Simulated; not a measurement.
# InH2(iPr) (C₃H₉In): geometry, orbitals and charge

What does InH2(iPr) (C₃H₉In) look like as a singlet, and where do its frontier electrons sit?

Program: an electronic-structure code, Gaussian basis. Level of theory: RKS PBE0-D4/def2-TZVP. These are calculated values, not measurements.

Levels to be run: a search for the lowest solution at PBE0-D4/def2-SVP; a single point at PBE0-D4/def2-TZVP.

2 further runs of the same task are left out: 2 set aside as unsound or not needed.

### Step 1. The relaxed structure

The singlet was relaxed beforehand with PBE-D4/def2-SVP.

13 atoms, charge 0, spin multiplicity 1.

Atoms are counted from 1 here; the program's logs count them from 0.

Bond lengths: C1–C2 1.532 Å, C1–C3 1.533 Å, C1–In4 2.219 Å, C1–H7 1.111 Å, C2–H8 1.110 Å, C2–H9 1.112 Å, C2–H10 1.115 Å, C3–H11 1.115 Å, C3–H12 1.111 Å, C3–H13 1.112 Å, In4–H5 1.756 Å, In4–H6 1.760 Å. Angles: C2–C1–C3 112.0°, C2–C1–In4 110.2°, C2–C1–H7 109.3°, C3–C1–In4 109.7°, C3–C1–H7 109.1°, In4–C1–H7 106.3°, C1–C2–H8 112.8°, C1–C2–H9 112.0°, C1–C2–H10 111.0°, H8–C2–H9 107.4°, H8–C2–H10 106.8°, H9–C2–H10 106.6°, C1–C3–H11 110.9°, C1–C3–H12 112.8°, C1–C3–H13 112.0°, H11–C3–H12 106.8°, H11–C3–H13 106.4°, H12–C3–H13 107.5° and more.

In takes a core potential in the def2 sets. No spin-orbit coupling is included.

Bonds by kind at the end (by distance):

| bond | count | shortest (Å) | longest (Å) |
| --- | --- | --- | --- |
| C–C | 2 | 1.532 | 1.533 |
| C–In | 1 | 2.219 | 2.219 |
| C–H | 7 | 1.110 | 1.115 |
| H–In | 2 | 1.756 | 1.760 |

### Step 2. Searching for the lowest solution, PBE0-D4/def2-SVP

start.molden holds the orbitals of an earlier run on this state, given as this run's starting guess.

File in.yaml:

```yaml
crystal:
  periodic: [false, false, false]
  atoms:
    - {symbol: C, position_ang: [0.249284, -0.417769, -0.043041]}
    - {symbol: C, position_ang: [-0.703547, -0.467831, -1.241103]}
    - {symbol: C, position_ang: [-0.493038, -0.580079, 1.288170]}
    - {symbol: In, position_ang: [1.380869, 1.490501, -0.041827]}
    - {symbol: H, position_ang: [3.133270, 1.589185, 0.011408]}
    - {symbol: H, position_ang: [0.443831, 2.979596, -0.083100]}
    - {symbol: H, position_ang: [1.003975, -1.227166, -0.139550]}
    - {symbol: H, position_ang: [-0.171960, -0.424805, -2.215069]}
    - {symbol: H, position_ang: [-1.435832, 0.368267, -1.225518]}
    - {symbol: H, position_ang: [-1.297878, -1.411648, -1.239609]}
    - {symbol: H, position_ang: [-1.082129, -1.527092, 1.302785]}
    - {symbol: H, position_ang: [0.191489, -0.614951, 2.161917]}
    - {symbol: H, position_ang: [-1.218347, 0.243803, 1.464537]}
basis:
  gaussian: {orbitals: def2-SVP, initial_orbitals: start.molden}
hamiltonian: {xc: pbe0, dispersion: d4}
output: {orbitals: {seedname: orbitals}}
```

On the command line:

```bash
$ dft run in.yaml --threads 2 --pin off --events-out ev --progress --plain --max-ram 4352MiB
```

The log of the run:

```text
Functional definition: PBE0
  name "PBE0"
  cite "Adamo & Barone, J. Chem. Phys. 110, 6158 (1999) doi:10.1063/1.478522"
  cite "Perdew, Burke & Ernzerhof, Phys. Rev. Lett. 77, 3865 (1996) doi:10.1103/PhysRevLett.77.3865"
  parent pbe
  parameter a = 0.25
  parameter kappa = 0.804
  parameter beta = 0.06672455060314922
  exchange = (1 - a)*pbe_x(kappa = kappa, mu = beta*pi^2/3) + a*exact_x
  correlation = pbe_c(beta = beta)
1363 factors; their error is unknown
mean field evaluation 1: about -8301.0619 eV, gradient 1.2e2 eV
mean field evaluation 2: about -8347.6477 eV, gradient 8.2e1 eV
mean field evaluation 4: about -8423.7851 eV, gradient 6.3e0 eV
mean field evaluation 8: about -8424.1902 eV, gradient 2.0e-4 eV
mean field evaluation 16: about -8424.0987 eV, gradient 6.0e-1 eV
mean field -8424.19016464 eV, -309.5832784294 hartree, gradient 1.9e-5 eV, S^2 0.000000; 1 other end points of the search recorded, 0 dependent functions left out
reference -8424.19020183 eV, -309.5832797959 hartree; 24, 24 occupied and 89, 89 virtual orbitals, 1363 factors
Total energy: -8424.40169259 eV, -309.5910519380 hartree
```

It took 2.5 s on 2 threads of Intel Xeon Platinum 8488C, shared host.

HOMO -6.70 eV, LUMO -1.54 eV.

### Step 3. Single point, PBE0-D4/def2-TZVP

Edit in.yaml of step 2 so:

```diff
@@ -17,4 +17,5 @@
 basis:
-  gaussian: {orbitals: def2-SVP, initial_orbitals: start.molden}
+  gaussian: {orbitals: def2-TZVP, initial_orbitals: start.molden}
 hamiltonian: {xc: pbe0, dispersion: d4}
+scf: {omitted_lower_state_checks: [starts]}
 output: {orbitals: {seedname: orbitals}}
```

Same command.

The log of the run:

```text
Functional definition: PBE0
  name "PBE0"
  cite "Adamo & Barone, J. Chem. Phys. 110, 6158 (1999) doi:10.1063/1.478522"
  cite "Perdew, Burke & Ernzerhof, Phys. Rev. Lett. 77, 3865 (1996) doi:10.1103/PhysRevLett.77.3865"
  parent pbe
  parameter a = 0.25
  parameter kappa = 0.804
  parameter beta = 0.06672455060314922
  exchange = (1 - a)*pbe_x(kappa = kappa, mu = beta*pi^2/3) + a*exact_x
  correlation = pbe_c(beta = beta)
these checks for a lower state are left out or cut short: starts
1417 factors; their error is unknown
mean field evaluation 1: about -8426.1952 eV, gradient 8.0e1 eV
mean field evaluation 2: about -8427.8056 eV, gradient 1.7e0 eV
mean field evaluation 4: about -8427.8374 eV, gradient 5.1e-1 eV
mean field evaluation 8: about -8427.8377 eV, gradient 1.8e-5 eV
mean field -8427.83774828 eV, -309.7173246555 hartree, gradient 1.8e-5 eV, S^2 0.000000; 0 other end points of the search recorded, 0 dependent functions left out
reference -8427.83779614 eV, -309.7173264145 hartree; 24, 24 occupied and 173, 173 virtual orbitals, 1417 factors
Total energy: -8428.04928690 eV, -309.7250985565 hartree
Checks for a lower state left out: starts
```

It took 3.1 s on 2 threads of Intel Xeon Platinum 8488C, shared host.

From the report: HOMO -6.72 eV, LUMO -1.59 eV.

Mulliken charges, from this run's orbitals:

C1 -0.27; C2 -0.40; C3 -0.41; In4 0.45; H5 -0.11; H6 -0.12; H7 0.11; H8 0.12; H9 0.13; H10 0.12; H11 0.12; H12 0.13; H13 0.13

Largest Mayer bond orders: C1–C3 1.01; C1–C2 1.01; C2–H8 0.97; C3–H12 0.97; C3–H13 0.96; C2–H9 0.96; C2–H10 0.96; C3–H11 0.96; C1–H7 0.93; In4–H6 0.91.

### Step 4. Summary of results

| quantity | value |
| --- | --- |
| point group | C1 |
| commonest bond, hydrogen aside | C–C, 2 of mean length 1.532 Å |
| HOMO, LUMO at PBE0-D4/def2-TZVP | -6.72, -1.59 eV |

**Reading.** No usable vibrations, so a minimum isn't proven. The point group is read from a loosely relaxed geometry; soft torsions can leave it below the true symmetry.
